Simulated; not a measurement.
# Te: a listed cell, distorted in several ways

How do energy, forces, pressure and gap of Te change under moves of single atoms, random distortions, further strains and shifts, swapped elements, distortions that keep the symmetry, other functionals? Each case is one self-consistent run.

Program: an electronic-structure code. Level of theory: DFT PBEsol, scalar-relativistic, plane waves, PAW. These are calculated values, not measurements.

### Step 1. The system as given

It takes space group Pmma (No. 51, orthorhombic). The conventional cell has a = 9.214 Å, b = 3.152 Å, c = 4.457 Å, α = 90.00°, β = 90.00°, γ = 90.00°. Around Te (site symmetry mm2) lie 6 Te at 3.14 to 3.27 Å. Te (site symmetry 2/m) is surrounded by 6 Te at 3.14 to 3.27 Å.

As a file:

```cif
data_structure
_symmetry_space_group_name_H-M 'Pmma'
_symmetry_Int_Tables_number 51
_cell_length_a 9.2140
_cell_length_b 3.1522
_cell_length_c 4.4566
_cell_angle_alpha 90.000
_cell_angle_beta 90.000
_cell_angle_gamma 90.000
_cell_volume 129.44
loop_
_atom_site_label
_atom_site_type_symbol
_atom_site_symmetry_multiplicity
_atom_site_Wyckoff_symbol
_atom_site_fract_x
_atom_site_fract_y
_atom_site_fract_z
_atom_site_occupancy
Te1 Te 2 f 0.75000 0.50000 0.52062 1
Te2 Te 2 b 0.00000 0.50000 0.00000 1
```

The structure comes from the Materials Project (structure only).

### Step 2. A change within the space group

The change: strain xx, yy, zz, yz, xz, xy = -1.0, +0.0, +2.5, +0.0, +0.0, +0.0 %; atoms moved by 0.10 Å root mean square, at most 0.14 Å.

Contents of input.yaml:

```yaml
crystal:
  lattice:
    - [9.1255613375, 0.0, 0.0]
    - [0.0, 3.1532733886, 0.0]
    - [0.0, 0.0, 4.5697061872]
  atoms:
    - { symbol: Te, position: [0.75, 0.5, 0.552355822] }
    - { symbol: Te, position: [0.25, 0.5, 0.447644178] }
    - { symbol: Te, position: [0.0, 0.5, 0.0] }
    - { symbol: Te, position: [0.5, 0.5, 0.0] }
basis:
  ecutwfc: 420
kpoints:
  mp_grid: { grid: [6, 14, 10] }
hamiltonian:
  xc: pbesol
scf:
  occupations: { method: gaussian, width: 0.1 }
output:
  forces: true
  stress: true
  eigenvalues: true
```

Started as:

```console
dft run input.yaml --threads 1 --pin off --max-ram 1331MiB --backend cpu --events-out ev --progress --plain --runs-dir out
```

The log of the run, shortened:

```text
Warning: RAYON_NUM_THREADS=1 ignored (pool sized by the plan → 1); use --threads N
[...]
Pseudopotentials: kind: paw
Pseudopotential: Te, paw, valence charge 16, recommended cutoff 420 eV (normal), Te.paw
Functional definition: PBEsol
[...]
Crystal: 4 atoms, lattice volume = 131.495 Å³
Basis set: ecut = 420 eV, 2551 PW (Γ), exchange–correlation on 128×48×64 points (8 copies of the dense FFT grid, shifted against one another)
Bands: 39, of which v1, the nominal top of the filled ones, is band 32 counted from 1 (31 counted from 0)
Symmetry: 8 space group operations
Space group: Pmma (ITA 51), of the structure as read, at distance tolerance 5.1e-5 Å
k-points: 192 of 840
[...]
SCF iter   1: F=—  HF=-27605.906468 eV  |F-HF|=—  |Δ(HF+E_count)|=         —  Δρ=1.72e-3  dr2=2.30e-3  ethr=1.77e-3  ⟨swp⟩=7.8  Hψ=31976  notcnv=0  defer=5
[...]
SCF iter   6: F=-27605.902064 eV  HF=-27605.902064 eV  |F-HF|=5.57e-10  |Δ(HF+E_count)|=  3.13e-10  Δρ=1.43e-6  dr2=3.63e-9  ethr=8.32e-11  ⟨swp⟩=7.9  Hψ=32771  notcnv=0
[...]
SCF converged after 6 iterations
Free energy (F): -27605.902064 eV
[...]
E sigma→0 (E₀):  -27605.897028 eV
Entropy (-TS):   -0.010072 eV (-2.518 meV/atom)
Fermi energy:    9.089397 eV
[...]
--- Forces (eV/Å), atoms counted from 1 ---
  atom   1  Te     0.00000000     0.00000000    -0.07738299
  atom   2  Te     0.00000000     0.00000000     0.07738299
  atom   3  Te     0.00000000     0.00000000     0.00000000
  atom   4  Te     0.00000000     0.00000000     0.00000000
[...]
--- Stress (GPa, compression-positive) ---
       -1.966554       0.000000       0.000000
        0.000000      -1.425585       0.000000
        0.000000       0.000000      -2.042556
  P = ⅓ Tr σ = -1.8116 GPa (-18.116 kbar)
--- Band table (eV; the first three rows and the last of 192) ---
[...]
```

It took 59 s on 1 thread of an Arm CPU, shared host; peak memory 0.82 GiB.

### Step 3. Changing settings: dr2_threshold 1.0e-06

Changes to input.yaml since step 2:

```diff
@@ -18,5 +18,6 @@
   occupations: { method: gaussian, width: 0.1 }
+  convergence: { dr2_threshold: 1.0e-06 }
 output:
   forces: true
+  eigenvalues: true
   stress: true
-  eigenvalues: true
```

Started as:

```console
dft run input.yaml --threads 1 --pin off --max-ram 1331MiB --backend cpu --events-out ev --progress --plain --runs-dir out
```

The log of the run, shortened:

```text
Warning: scf.convergence.dr2_threshold = 1e-6 eV is looser than this run's default, which is 1e-7 eV or tighter. The error in the forces grows as the threshold's square root, so leave the key out unless less accurate forces are enough
Warning: output.stress: scf.convergence.dr2_threshold = 1e-6 eV is looser than the 4e-10 eV advised for a printed stress (1e-10 eV for each atom of the cell: 4). What an SCF threshold leaves in a stress goes as its square root, and in the free energy as the threshold itself, and one [...]
Warning: RAYON_NUM_THREADS=1 ignored (pool sized by the plan → 1); use --threads N
[...]
Pseudopotentials: kind: paw
Pseudopotential: Te, paw, valence charge 16, recommended cutoff 420 eV (normal), Te.paw
Functional definition: PBEsol
[...]
Crystal: 4 atoms, lattice volume = 131.495 Å³
Basis set: ecut = 420 eV, 2551 PW (Γ), exchange–correlation on 128×48×64 points (8 copies of the dense FFT grid, shifted against one another)
Bands: 39, of which v1, the nominal top of the filled ones, is band 32 counted from 1 (31 counted from 0)
Symmetry: 8 space group operations
Space group: Pmma (ITA 51), of the structure as read, at distance tolerance 5.1e-5 Å
k-points: 192 of 840
[...]
SCF iter   1: F=—  HF=-27605.906468 eV  |F-HF|=—  |Δ(HF+E_count)|=         —  Δρ=1.72e-3  dr2=2.30e-3  ethr=1.77e-3  ⟨swp⟩=7.8  Hψ=31976  notcnv=0  defer=5
[...]
SCF iter   6: F=-27605.902064 eV  HF=-27605.902064 eV  |F-HF|=5.71e-10  |Δ(HF+E_count)|=  2.36e-10  Δρ=1.43e-6  dr2=3.64e-9  ethr=8.32e-11  ⟨swp⟩=7.1  Hψ=31835  notcnv=0
[...]
SCF converged after 6 iterations
Free energy (F): -27605.902064 eV
[...]
E sigma→0 (E₀):  -27605.897028 eV
Entropy (-TS):   -0.010072 eV (-2.518 meV/atom)
Fermi energy:    9.089397 eV
[...]
--- Forces (eV/Å), atoms counted from 1 ---
  atom   1  Te     0.00000000     0.00000000    -0.07738325
  atom   2  Te     0.00000000     0.00000000     0.07738325
  atom   3  Te     0.00000000     0.00000000     0.00000000
  atom   4  Te    -0.00000000     0.00000000     0.00000000
[...]
--- Stress (GPa, compression-positive) ---
       -1.966556       0.000000       0.000000
        0.000000      -1.425587       0.000000
        0.000000       0.000000      -2.042558
  P = ⅓ Tr σ = -1.8116 GPa (-18.116 kbar)
--- Band table (eV; the first three rows and the last of 192) ---
[...]
```

Wall time 61 s (1 thread of an Arm CPU, shared host); peak memory 0.83 GiB.

```
    run     ending  energy change  pressure (GPa)  gap (eV)  force (eV/Å)  cycles  time
 step 2  converged              0            -1.8      0.00          0.08       6  59 s
variant  converged   0.0 meV/atom            -1.8      0.00          0.08       6  61 s
```

Energy and cycle count are those of the reference, so the change (convergence setting) left the result and the number of cycles as they were.

### Step 4. A distortion of lower symmetry

Against the listed cell: strain xx, yy, zz, yz, xz, xy = +7.6, +2.4, +0.8, +0.0, +1.6, +0.0 %; atoms moved by 0.06 Å root mean square, at most 0.08 Å.

Contents of input.yaml:

```yaml
crystal:
  lattice:
    - [9.9150182189, 0.0, 0.1494513377]
    - [0.0, 3.2277914353, 0.0]
    - [0.0722867203, 0.0, 4.493096525]
  atoms:
    - { symbol: Te, position: [0.7571040602, 0.5016515043, 0.5118212709] }
    - { symbol: Te, position: [0.2428959398, 0.5016515043, 0.4881787291] }
    - { symbol: Te, position: [0.0, 0.509885095, 0.0] }
    - { symbol: Te, position: [0.5, 0.4868118965, 0.0] }
basis:
  ecutwfc: 420
kpoints:
  mp_grid: { grid: [4, 12, 8] }
hamiltonian:
  xc: pbesol
scf:
  occupations: { method: gaussian, width: 0.1 }
output:
  forces: true
  stress: true
  eigenvalues: true
```

Started as:

```console
dft run input.yaml --threads 1 --pin off --max-ram 1331MiB --backend cpu --events-out ev --progress --plain --runs-dir out
```

The log of the run, shortened:

```text
Warning: RAYON_NUM_THREADS=1 ignored (pool sized by the plan → 1); use --threads N
[...]
Pseudopotentials: kind: paw
Pseudopotential: Te, paw, valence charge 16, recommended cutoff 420 eV (normal), Te.paw
Functional definition: PBEsol
[...]
Crystal: 4 atoms, lattice volume = 143.760 Å³
Basis set: ecut = 420 eV, 2823 PW (Γ), exchange–correlation on 144×48×64 points (8 copies of the dense FFT grid, shifted against one another)
Bands: 39, of which v1, the nominal top of the filled ones, is band 32 counted from 1 (31 counted from 0)
Symmetry: 2 space group operations
Space group: P2 (ITA 3), of the structure as read, at distance tolerance 5.2e-5 Å
k-points: 126 of 384 (time reversal used)
[...]
SCF iter   1: F=—  HF=-27605.532173 eV  |F-HF|=—  |Δ(HF+E_count)|=         —  Δρ=1.49e-3  dr2=2.20e-3  ethr=1.77e-3  ⟨swp⟩=7.9  Hψ=20568  notcnv=0  defer=2
[...]
SCF iter   6: F=-27605.528149 eV  HF=-27605.528149 eV  |F-HF|=4.67e-9  |Δ(HF+E_count)|=   8.23e-8  Δρ=2.42e-6  dr2=5.24e-9  ethr=1.56e-10  ⟨swp⟩=9.8  Hψ=21148  notcnv=0
[...]
SCF converged after 6 iterations
Free energy (F): -27605.528149 eV
[...]
E sigma→0 (E₀):  -27605.522395 eV
Entropy (-TS):   -0.011507 eV (-2.877 meV/atom)
Fermi energy:    7.730397 eV
[...]
--- Forces (eV/Å), atoms counted from 1 ---
  atom   1  Te    -0.04622698    -0.00992957     0.08127126
  atom   2  Te     0.04622698    -0.00992957    -0.08127126
  atom   3  Te    -0.00000000    -0.02585165     0.00000000
  atom   4  Te     0.00000000     0.04571087    -0.00000000
[...]
--- Stress (GPa, compression-positive) ---
       -6.741749      -0.000000      -0.477472
       -0.000000      -5.313586       0.000000
       -0.477472       0.000000      -5.320781
  P = ⅓ Tr σ = -5.7920 GPa (-57.920 kbar)
--- Band table (eV; the first three rows and the last of 126) ---
[...]
```

Run time: 70 s. Hardware: 1 thread of an Arm CPU, shared host; peak memory 0.68 GiB.

Sizes of the forces (eV/Å): Te1 0.09, Te2 0.09, Te3 0.03, Te4 0.05.

(Continued in part 2 of 2.)
